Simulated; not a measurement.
# Ti2O3: Se on a O site

Aim: put Se on a O site into a supercell of Ti2O3 (R-3c host), relax it, and see where its spin, its levels and any extra charge sit.

Computed with an electronic-structure code (DFT PBE, scalar-relativistic, plane waves, PAW, unless a step's input says otherwise).

**1. The starting structure**

The structure is trigonal, space group R-3c (No. 167). Conventional cell: a = 5.107 Å, b = 5.107 Å, c = 13.777 Å, α = 90.00°, β = 90.00°, γ = 120.00°. Ti (site symmetry 3) has 6 O at 2.01 to 2.07 Å in its first shell of neighbours. Around O (site symmetry 2) lie 4 Ti at 2.01 to 2.07 Å.

As a file:

```cif
data_structure
_symmetry_space_group_name_H-M 'P 1'
_symmetry_Int_Tables_number 1
_cell_length_a 7.4741
_cell_length_b 7.4741
_cell_length_c 7.4741
_cell_angle_alpha 86.199
_cell_angle_beta 86.199
_cell_angle_gamma 86.199
_cell_volume 414.88
loop_
_atom_site_label
_atom_site_type_symbol
_atom_site_fract_x
_atom_site_fract_y
_atom_site_fract_z
_atom_site_occupancy
Ti1 Ti 0.34454 0.34454 0.34454 1
Ti2 Ti 0.84454 0.84454 0.34454 1
Ti3 Ti 0.84454 0.34454 0.84454 1
Ti4 Ti 0.34454 0.84454 0.84454 1
Ti5 Ti 0.15546 0.15546 0.15546 1
Ti6 Ti 0.65546 0.65546 0.15546 1
Ti7 Ti 0.65546 0.15546 0.65546 1
Ti8 Ti 0.15546 0.65546 0.65546 1
Ti9 Ti 0.65546 0.15546 0.15546 1
Ti10 Ti 0.15546 0.65546 0.15546 1
Ti11 Ti 0.15546 0.15546 0.65546 1
Ti12 Ti 0.65546 0.65546 0.65546 1
Ti13 Ti 0.84454 0.34454 0.34454 1
Ti14 Ti 0.34454 0.84454 0.34454 1
Ti15 Ti 0.34454 0.34454 0.84454 1
Ti16 Ti 0.84454 0.84454 0.84454 1
O1 O 0.09280 0.40720 0.25000 1
O2 O 0.59280 0.90720 0.25000 1
O3 O 0.59280 0.40720 0.75000 1
O4 O 0.09280 0.90720 0.75000 1
O5 O 0.25000 0.09280 0.40720 1
O6 O 0.75000 0.59280 0.40720 1
O7 O 0.75000 0.09280 0.90720 1
O8 O 0.25000 0.59280 0.90720 1
O9 O 0.40720 0.25000 0.09280 1
O10 O 0.90720 0.75000 0.09280 1
O11 O 0.90720 0.25000 0.59280 1
O12 O 0.40720 0.75000 0.59280 1
O13 O 0.90720 0.09280 0.25000 1
O14 O 0.40720 0.59280 0.25000 1
O15 O 0.40720 0.09280 0.75000 1
O16 O 0.90720 0.59280 0.75000 1
O17 O 0.75000 0.40720 0.09280 1
O18 O 0.25000 0.90720 0.09280 1
O19 O 0.25000 0.40720 0.59280 1
O20 O 0.75000 0.90720 0.59280 1
O21 O 0.59280 0.25000 0.40720 1
O22 O 0.09280 0.75000 0.40720 1
O23 O 0.09280 0.25000 0.90720 1
O24 O 0.59280 0.75000 0.90720 1
```

The runs take a perfect supercell of 40 atoms; the defect goes to fractional position (0.093, 0.407, 0.250).

**2. The perfect supercell**

input.yaml reads:

```yaml
crystal:
  lattice:
    - [-5.106831, -2.94843, 4.592336]
    - [5.106831, -2.94843, 4.592336]
    - [0.0, 5.89686, 4.592336]
  atoms:
    - { symbol: Ti, position: [0.344537, 0.344537, 0.344537] }
    - { symbol: Ti, position: [0.844537, 0.844537, 0.344537] }
    - { symbol: Ti, position: [0.844537, 0.344537, 0.844537] }
    - { symbol: Ti, position: [0.344537, 0.844537, 0.844537] }
    - { symbol: Ti, position: [0.155463, 0.155463, 0.155463] }
    - { symbol: Ti, position: [0.655463, 0.655463, 0.155463] }
    - { symbol: Ti, position: [0.655463, 0.155463, 0.655463] }
    - { symbol: Ti, position: [0.155463, 0.655463, 0.655463] }
    - { symbol: Ti, position: [0.655463, 0.155463, 0.155463] }
    - { symbol: Ti, position: [0.155463, 0.655463, 0.155463] }
    - { symbol: Ti, position: [0.155463, 0.155463, 0.655463] }
    - { symbol: Ti, position: [0.655463, 0.655463, 0.655463] }
    - { symbol: Ti, position: [0.844537, 0.344537, 0.344537] }
    - { symbol: Ti, position: [0.344537, 0.844537, 0.344537] }
    - { symbol: Ti, position: [0.344537, 0.344537, 0.844537] }
    - { symbol: Ti, position: [0.844537, 0.844537, 0.844537] }
    - { symbol: O, position: [0.092803, 0.407197, 0.25] }
    - { symbol: O, position: [0.592803, 0.907197, 0.25] }
    - { symbol: O, position: [0.592803, 0.407197, 0.75] }
    - { symbol: O, position: [0.092803, 0.907197, 0.75] }
    - { symbol: O, position: [0.25, 0.092803, 0.407197] }
    - { symbol: O, position: [0.75, 0.592803, 0.407197] }
    - { symbol: O, position: [0.75, 0.092803, 0.907197] }
    - { symbol: O, position: [0.25, 0.592803, 0.907197] }
    - { symbol: O, position: [0.407197, 0.25, 0.092803] }
    - { symbol: O, position: [0.907197, 0.75, 0.092803] }
    - { symbol: O, position: [0.907197, 0.25, 0.592803] }
    - { symbol: O, position: [0.407197, 0.75, 0.592803] }
    - { symbol: O, position: [0.907197, 0.092803, 0.25] }
    - { symbol: O, position: [0.407197, 0.592803, 0.25] }
    - { symbol: O, position: [0.407197, 0.092803, 0.75] }
    - { symbol: O, position: [0.907197, 0.592803, 0.75] }
    - { symbol: O, position: [0.75, 0.407197, 0.092803] }
    - { symbol: O, position: [0.25, 0.907197, 0.092803] }
    - { symbol: O, position: [0.25, 0.407197, 0.592803] }
    - { symbol: O, position: [0.75, 0.907197, 0.592803] }
    - { symbol: O, position: [0.592803, 0.25, 0.407197] }
    - { symbol: O, position: [0.092803, 0.75, 0.407197] }
    - { symbol: O, position: [0.092803, 0.25, 0.907197] }
    - { symbol: O, position: [0.592803, 0.75, 0.907197] }
basis:
  ecutwfc: 420
  fft_grid_basis: typed
kpoints:
  mp_grid: { grid: [3, 3, 3] }
hamiltonian:
  xc: pbe
  pseudopotentials: { kind: paw }
scf:
  occupations: { method: gaussian, width: 0.05 }
output:
  forces: true
  stress: false
  eigenvalues: true
  bader: false
  write_density: true
  volumetric_format: npy
```

Launch:

```bash
dft run input.yaml --threads 4 --pin off --max-ram 10240MiB --backend cpu --events-out ev --progress --plain --runs-dir out
```

What it wrote (excerpt; [...] marks lines left out):

```text
Warning: RAYON_NUM_THREADS=4 ignored (pool sized by the plan → 4); use --threads N
[...]
Pseudopotentials: kind: paw
Pseudopotential: Ti, paw, valence charge 12, recommended cutoff 420 eV (normal), Ti.paw
Pseudopotential: O, paw, valence charge 6, recommended cutoff 420 eV (normal), O.paw
Functional definition: PBE
[...]
Crystal: 40 atoms, lattice volume = 414.885 Å³
Basis set: ecut = 420 eV, 8121 PW (Γ), exchange–correlation on 100×100×100 points (8 copies of the dense FFT grid, shifted against one another)
Bands: 208, of which v1, the nominal top of the filled ones, is band 168 counted from 1 (167 counted from 0)
Symmetry: 48 space group operations
Space group: R-3c (ITA 167), of the structure as read, at distance tolerance 7.5e-5 Å
[...]
SCF converged after 7 iterations
Free energy (F): -53669.278031 eV
[...]
E sigma→0 (E₀):  -53669.270414 eV
Entropy (-TS):   -0.015233 eV (-0.381 meV/atom)
Fermi energy:    13.563518 eV
[...]
--- Forces (eV/Å), atoms counted from 1 ---
  atom   1  Ti     0.00000000    -0.00000000     0.13318692
  atom   2  Ti     0.00000000    -0.00000000     0.13318692
  atom   3  Ti     0.00000000    -0.00000000     0.13318692
  atom   4  Ti     0.00000000    -0.00000000     0.13318692
  atom   5  Ti    -0.00000000     0.00000000    -0.13318692
  atom   6  Ti    -0.00000000     0.00000000    -0.13318692
  atom   7  Ti    -0.00000000     0.00000000    -0.13318692
  atom   8  Ti    -0.00000000     0.00000000    -0.13318692
[...]
--- Band table (eV; the first three rows and the last of 6) ---
[...]
```

Run time: 13 s. Hardware: 4 threads of AMD EPYC 7R43 (Zen 3), shared host; peak memory 2.1 GiB.

**3. Relaxing the defect cell**

Atoms within 3.2 Å of the site are nudged at random by about 0.03 Å, and the nearest get small starting moments, so that symmetry and spin can break.

input.yaml reads:

```yaml
crystal:
  lattice:
    - [-5.106831, -2.94843, 4.592336]
    - [5.106831, -2.94843, 4.592336]
    - [0.0, 5.89686, 4.592336]
  atoms:
    - { symbol: Ti, position: [0.3467601629, 0.3450218422, 0.3357337386], spin: 0.5 }
    - { symbol: Ti, position: [0.844537, 0.844537, 0.344537] }
    - { symbol: Ti, position: [0.844537, 0.344537, 0.844537] }
    - { symbol: Ti, position: [0.344537, 0.844537, 0.844537] }
    - { symbol: Ti, position: [0.1568837038, 0.1504837752, 0.1542495934], spin: 0.5 }
    - { symbol: Ti, position: [0.655463, 0.655463, 0.155463] }
    - { symbol: Ti, position: [0.655463, 0.155463, 0.655463] }
    - { symbol: Ti, position: [0.155463, 0.655463, 0.655463] }
    - { symbol: Ti, position: [0.655463, 0.155463, 0.155463] }
    - { symbol: Ti, position: [0.148686321, 0.6543942583, 0.153928729], spin: 0.5 }
    - { symbol: Ti, position: [0.155463, 0.155463, 0.655463] }
    - { symbol: Ti, position: [0.655463, 0.655463, 0.655463] }
    - { symbol: Ti, position: [0.8416056675, 0.3419267983, 0.3452281663], spin: 0.5 }
    - { symbol: Ti, position: [0.344537, 0.844537, 0.344537] }
    - { symbol: Ti, position: [0.344537, 0.344537, 0.844537] }
    - { symbol: Ti, position: [0.844537, 0.844537, 0.844537] }
    - { symbol: Se, position: [0.0883240047, 0.4084222172, 0.2540695771], spin: 0.5 }
    - { symbol: O, position: [0.592803, 0.907197, 0.25] }
    - { symbol: O, position: [0.592803, 0.407197, 0.75] }
    - { symbol: O, position: [0.092803, 0.907197, 0.75] }
    - { symbol: O, position: [0.2539045014, 0.0918659042, 0.4086865691] }
    - { symbol: O, position: [0.7493083226, 0.5939302926, 0.4063851421] }
    - { symbol: O, position: [0.75, 0.092803, 0.907197] }
    - { symbol: O, position: [0.2452681424, 0.5857206726, 0.9078032305] }
    - { symbol: O, position: [0.403377303, 0.2530246932, 0.096256276] }
    - { symbol: O, position: [0.9116322561, 0.7516963393, 0.0887362444] }
    - { symbol: O, position: [0.9153569658, 0.2453739383, 0.5879585329] }
    - { symbol: O, position: [0.407197, 0.75, 0.592803] }
    - { symbol: O, position: [0.907067419, 0.0963840737, 0.2462572512] }
    - { symbol: O, position: [0.4001479164, 0.5899879688, 0.2451811326] }
    - { symbol: O, position: [0.407197, 0.092803, 0.75] }
    - { symbol: O, position: [0.907197, 0.592803, 0.75] }
    - { symbol: O, position: [0.7472458339, 0.4071987368, 0.0885675688] }
    - { symbol: O, position: [0.25, 0.907197, 0.092803] }
    - { symbol: O, position: [0.2459588653, 0.4078427815, 0.584281761] }
    - { symbol: O, position: [0.75, 0.907197, 0.592803] }
    - { symbol: O, position: [0.592803, 0.25, 0.407197] }
    - { symbol: O, position: [0.0929059892, 0.7463972321, 0.4084668607] }
    - { symbol: O, position: [0.0887012584, 0.257485365, 0.9069794311] }
    - { symbol: O, position: [0.592803, 0.75, 0.907197] }
magnetization:
  spin_polarized: true
basis:
  ecutwfc: 420
  fft_grid_basis: typed
kpoints:
  mp_grid: { grid: [3, 3, 3] }
hamiltonian:
  xc: pbe
  pseudopotentials: { kind: paw }
scf:
  occupations: { method: gaussian, width: 0.05 }
output:
  forces: true
  stress: false
  eigenvalues: false
  bader: false
  write_density: false
  volumetric_format: npy
  populations: true
relax:
  adjacent_minimum: "off"
  max_steps: 30
  f_tol: 0.05
```

Launch:

```bash
dft run input.yaml --threads 4 --pin off --max-ram 10240MiB --backend cpu --events-out ev --progress --plain --runs-dir out
```

What it wrote:

```text
settings of this run that can trade accuracy for cost: output.eigenvalues: false. Do not mix this run's numbers with those of runs without the same settings; the input reference describes each key
Warning: RAYON_NUM_THREADS=4 ignored (pool sized by the plan → 4); use --threads N
Engine: dft, x86_64-unknown-linux-gnu
[... 2 set-up lines as earlier in the session ...]
Pseudopotential: Se, paw, valence charge 16, recommended cutoff 420 eV (normal), Se.paw
[... 2 set-up lines as earlier in the session ...]
  parameter kappa = 0.804
  parameter beta = 0.06672455060314922
  exchange = pbe_x(kappa = kappa, mu = beta*pi^2/3)
  correlation = pbe_c(beta = beta)
Crystal: 40 atoms, lattice volume = 414.885 Å³
Basis set: ecut = 420 eV, 8121 PW (Γ), exchange–correlation on 100×100×100 points (8 copies of the dense FFT grid, shifted against one another)
Bands: 215, of which v1, the nominal top of the filled ones, is band 173 counted from 1 (172 counted from 0)
Symmetry: 1 space group operations
Space group: P1 (ITA 1), of the structure as read, at distance tolerance 7.5e-5 Å
Magnetic group: BNS 1.1 (UNI 1), of the structure as read, at distance tolerance 7.5e-5 Å
k-points: 14 of 27 (time reversal used)
Non-local potential: Ti, projectors of the file, l = 0: 3, l = 1: 2, l = 2: 3, l = 3: 1
Non-local potential: Se, projectors of the file, l = 0: 2, l = 1: 2, l = 2: 3, l = 3: 1
Non-local potential: O, projectors of the file, l = 0: 2, l = 1: 2, l = 2: 1
PAW form: soft (Blöchl's): semilocal exchange-correlation on the pseudo side does not see the compensation charge
PAW one-centre angular grid: Ti, 590 points (default); XC on 64 Gauss nodes
PAW one-centre angular grid: Se, 590 points (default); XC on 64 Gauss nodes
PAW one-centre angular grid: O, 110 points (default); XC on 64 Gauss nodes
Initial density: superposition of atomic densities (chi_scale 0.1, normalization cell, long waves kept (reshape's long-wave potential 0.15 eV rms))
Starting moments: Σ|m| = 2.5 μB on 5 of 40 sites
Initial wavefunctions: pseudopotential atomic-orbital guess
Functional: x = pbe(κ = 0.804, μ = 0.2195149727645171), c = pbe(β = 0.06672455060314922)
SCF iter   1: F=—  HF=-58558.355064 eV  |F-HF|=—  |Δ(HF+E_count)|=         —  Δρ=3.55e-2 (↑3.14e-2 ↓3.55e-2)  dr2=2.05e1  dr2_m=1.74e-1  M=0.742 μB ∫|m|=1.308 μB  β_m=0.30  ethr=3.10e-3  ⟨swp⟩=5.0  Hψ=19854  notcnv=0  defer=13
Mixer restart at iter 1: flushing history
preconditioner: auto → Kerker (q_TF=auto, 2.647 Å⁻¹)  [metal: Δε(μ)=0.007 eV  Ē_g=9.511 eV  σ=0.050 eV  W_gap=0.08  n_scr=134 (ndim 8)  ℏωp=26.3 eV  f_vac=0.000  D(μ)=14.42/eV (n_scr^D=98)]
spin=Collinear: Kerker preconditioning applied to the charge; magnetization (m = ρ↑ − ρ↓) channel mixes plain (no charge-response kernel on spin).
SCF iter   2: F=—  HF=-58559.636870 eV  |F-HF|=—  |Δ(HF+E_count)|=    1.28e0  Δρ=2.55e-2 (↑2.14e-2 ↓2.55e-2)  dr2=1.29e1  dr2_m=8.21e-2  M=0.801 μB ∫|m|=1.315 μB  β_m=0.58  ethr=3.10e-3  ⟨swp⟩=2.0  Hψ=7187  notcnv=0  defer=926
SCF iter   3: F=—  HF=-58562.910989 eV  |F-HF|=—  |Δ(HF+E_count)|=    3.27e0  Δρ=1.49e-2 (↑1.32e-2 ↓1.49e-2)  dr2=8.41e0  dr2_m=1.91e-2  M=0.797 μB ∫|m|=1.182 μB  β_m=0.79  ethr=3.10e-3  ⟨swp⟩=2.0  Hψ=8509  notcnv=0  defer=926
SCF iter   4: F=—  HF=-58562.875863 eV  |F-HF|=—  |Δ(HF+E_count)|=   3.51e-2  Δρ=1.45e-2 (↑1.45e-2 ↓1.43e-2)  dr2=6.40e0  dr2_m=1.17e-2  M=0.600 μB ∫|m|=0.949 μB  β_m=0.73  ethr=2.43e-3  ⟨swp⟩=2.0  Hψ=7434  notcnv=0  defer=862
SCF iter   5: F=—  HF=-58562.187978 eV  |F-HF|=—  |Δ(HF+E_count)|=   6.88e-1  Δρ=7.98e-3 (↑7.98e-3 ↓7.47e-3)  dr2=1.79e0  dr2_m=5.62e-3  M=0.431 μB ∫|m|=0.743 μB  β_m=0.70  ethr=1.85e-3  ⟨swp⟩=2.0  Hψ=7926  notcnv=0  defer=862
SCF iter   6: F=—  HF=-58562.336491 eV  |F-HF|=—  |Δ(HF+E_count)|=   1.49e-1  Δρ=6.16e-3 (↑6.16e-3 ↓5.50e-3)  dr2=1.07e0  dr2_m=4.35e-3  M=0.306 μB ∫|m|=0.583 μB  β_m=0.63  ethr=5.18e-4  ⟨swp⟩=2.3  Hψ=7493  notcnv=0  defer=851
[... 101 lines left out ...]
    - { symbol: Ti, position: [0.1570169157760456, 0.654910900277013, 0.6440133243530393] }
    - { symbol: Ti, position: [0.6465026237497835, 0.14521066301263436, 0.14997341161138236] }
    - { symbol: Ti, position: [0.16527322211229156, 0.7033161579949511, 0.12673689916519898] }
    - { symbol: Ti, position: [0.15198663225490242, 0.1547421408061476, 0.6489975084131037] }
    - { symbol: Ti, position: [0.6583813017823981, 0.6465706843887689, 0.656180504521375] }
    - { symbol: Ti, position: [0.7955327727460646, 0.3338772843625091, 0.3715349608790485] }
    - { symbol: Ti, position: [0.35396898317638126, 0.8529264591709949, 0.34852386120471684] }
    - { symbol: Ti, position: [0.34465331791097764, 0.3473384086848385, 0.8495129701939623] }
    - { symbol: Ti, position: [0.8526051508882495, 0.840769810056176, 0.8420377301709816] }
    - { symbol: Se, position: [0.06728091327533486, 0.4321242381243619, 0.2503276638868059] }
    - { symbol: O, position: [0.5986828481764569, 0.9005127358865175, 0.2490001117095591] }
    - { symbol: O, position: [0.5947616964634134, 0.3997269183914008, 0.7511339106652516] }
    - { symbol: O, position: [0.09952185777876443, 0.9045506487483346, 0.7472051413252552] }
    - { symbol: O, position: [0.24562240946476832, 0.09471134637475426, 0.40402658174304207] }
    - { symbol: O, position: [0.7332942789846932, 0.5934250809246487, 0.4079663891440846] }
    - { symbol: O, position: [0.7525356252896174, 0.08645555391814536, 0.9107344563232274] }
    - { symbol: O, position: [0.2552105940144235, 0.6004613180820915, 0.894313990431973] }
    - { symbol: O, position: [0.40465336915389677, 0.25373114774742467, 0.0945037285567829] }
    - { symbol: O, position: [0.9058055873093831, 0.7655297077902321, 0.09020783087212175] }
    - { symbol: O, position: [0.8987281090697852, 0.2435530978324984, 0.6041019592985659] }
    - { symbol: O, position: [0.41274925808577767, 0.7469726784426346, 0.5877242527306503] }
    - { symbol: O, position: [0.8970984695762936, 0.09186696234500341, 0.25457117773718385] }
    - { symbol: O, position: [0.40727840740305077, 0.6023265781338314, 0.24361461486575445] }
    - { symbol: O, position: [0.4006782634757755, 0.09857198186546667, 0.7494112309187788] }
    - { symbol: O, position: [0.9121334333666502, 0.5870289390191783, 0.748866808505932] }
    - { symbol: O, position: [0.7348010800951197, 0.39859427575378836, 0.09813807741297248] }
    - { symbol: O, position: [0.2893379689954454, 0.9272297141226351, 0.0797838035389723] }
    - { symbol: O, position: [0.25913549021521687, 0.4071174891611263, 0.5959115881584778] }
    - { symbol: O, position: [0.7530316479037952, 0.9001383587046032, 0.5952430318337958] }
    - { symbol: O, position: [0.5720715540943347, 0.20896686666760347, 0.4189014780500943] }
    - { symbol: O, position: [0.10075340675010713, 0.764840272960145, 0.4001996168963937] }
    - { symbol: O, position: [0.09209715844070987, 0.2408737263819349, 0.9027526629030325] }
    - { symbol: O, position: [0.5990539679183414, 0.7461390938750962, 0.9030089919868107] }
--- Löwdin populations: 40 sites ---
  site symbol       q [e]    m [muB]
     0     Ti     10.9747     0.0000
     1     Ti     10.8859    -0.0000
     2     Ti     10.8731     0.0000
     3     Ti     10.9298    -0.0000
     4     Ti     10.9726    -0.0000
     5     Ti     10.8863     0.0000
     6     Ti     10.9297     0.0000
     7     Ti     10.8733     0.0000
     8     Ti     10.9018     0.0000
     9     Ti     11.0880    -0.0000
    10     Ti     10.8503    -0.0000
    11     Ti     10.9021    -0.0000
    12     Ti     11.0903     0.0000
    13     Ti     10.9001     0.0000
    14     Ti     10.8512    -0.0000
    15     Ti     10.9021     0.0000
    16     Se     16.2059    -0.0000
    17      O      6.6788    -0.0000
    18      O      6.7006     0.0000
    19      O      6.7006    -0.0000
    20      O      6.6916    -0.0000
    21      O      6.6852     0.0000
    22      O      6.6864    -0.0000
    23      O      6.6803    -0.0000
    24      O      6.6918    -0.0000
    25      O      6.6854    -0.0000
    26      O      6.6807     0.0000
    27      O      6.6863    -0.0000
    28      O      6.6895     0.0000
    29      O      6.6897    -0.0000
    30      O      6.6817     0.0000
    31      O      6.7011    -0.0000
    32      O      6.6958     0.0000
    33      O      6.6493     0.0000
    34      O      6.7020    -0.0000
    35      O      6.6968    -0.0000
    36      O      6.6488    -0.0000
    37      O      6.6960    -0.0000
    38      O      6.7016    -0.0000
    39      O      6.6971     0.0000
  spilling = 0.003369 (of n_electrons = 346.000000)
settings of this run that can trade accuracy for cost: output.eigenvalues: false. Do not mix this run's numbers with those of runs without the same settings; the input reference describes each key
```

Run time: 23 min. Hardware: 4 threads of AMD EPYC 7R43 (Zen 3), shared host; peak memory 3.1 GiB.

| step | energy from step 1 (eV) | largest force component (eV/Å) |
| --- | --- | --- |
| 1 | 0.000 | 7.020 |
| 2 | -3.263 | 2.181 |
| 3 | -4.309 | 0.758 |
| 4 | -4.522 | 0.188 |
| 5 | -4.541 | 0.057 |
| 6 | -4.544 | 0.031 |

(Part 1 of 4 ends here.)
